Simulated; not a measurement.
Wanted: the native input for a run.

```
Task                : band structure
Functional          : PBEsol
Potentials or basis : all-electron LAPW, scalar-relativistic
Cutoff              : 256 eV (chosen from the basis error)
Basis error allowed : 0.001 eV/atom
k mesh              : 11 × 11 × 6
Occupations         : fermi-dirac, width 0.05 eV
Spin                : no spin polarisation
```

MoRh:

```
Rh Mo
1.0
     2.79543    0.00000    0.00000
    -1.39772    2.42092    0.00000
     0.00000    0.00000    4.43737
Rh Mo
1 1
Direct
  0.33333 0.66667 0.00000
  0.00000 0.00000 0.50000
```

The cell comes from a database or a generator and needn't be the stable form of this composition.

The input as run:

input.yaml

```yaml
crystal:
  lattice:
    - [2.7954327564, 0.0, 0.0]
    - [-1.3977163782, 2.4209157816, 0.0]
    - [0.0, 0.0, 4.437367]
  atoms:
    - { symbol: Rh, position: [0.3333333333, 0.6666666667, 0.0] }
    - { symbol: Mo, position: [0.0, 0.0, 0.5] }
kpoints:
  mp_grid: { grid: [11, 11, 6] }
  band_path:
    path:
      - [0.0, 0.0, 0.0]
      - [0.5, 0.0, 0.0]
      - [0.3333333333, 0.3333333333, 0.0]
      - [0.0, 0.0, 0.0]
      - [0.0, 0.0, 0.5]
      - [0.5, 0.0, 0.5]
      - [0.3333333333, 0.3333333333, 0.5]
      - [0.0, 0.0, 0.5]
    npoints: 8
scf:
  occupations: { method: fermi_dirac, width: 0.05 }
hamiltonian:
  xc: pbesol
  pseudopotentials: { kind: all_electron, lapw: { basis_error: 0.001 } }
output:
  forces: true
  stress: true
  eigenvalues: true
```

Potentials or basis: all-electron LAPW, scalar-relativistic.

Run with:

```sh
$ dft run input.yaml --threads 1 --pin off --max-ram 3072MiB --backend cpu --events-out ev --progress --plain --runs-dir out
```

Results of the run:

The pressure is -12.6 GPa. The band gap along the path is none (metal or under the smearing width).

Wall time 85 s on 1 thread of Intel(R) Xeon(R) Processor @ 2.50GHz (Skylake/Cascade Lake), on a shared host, peak memory 0.4 GiB.
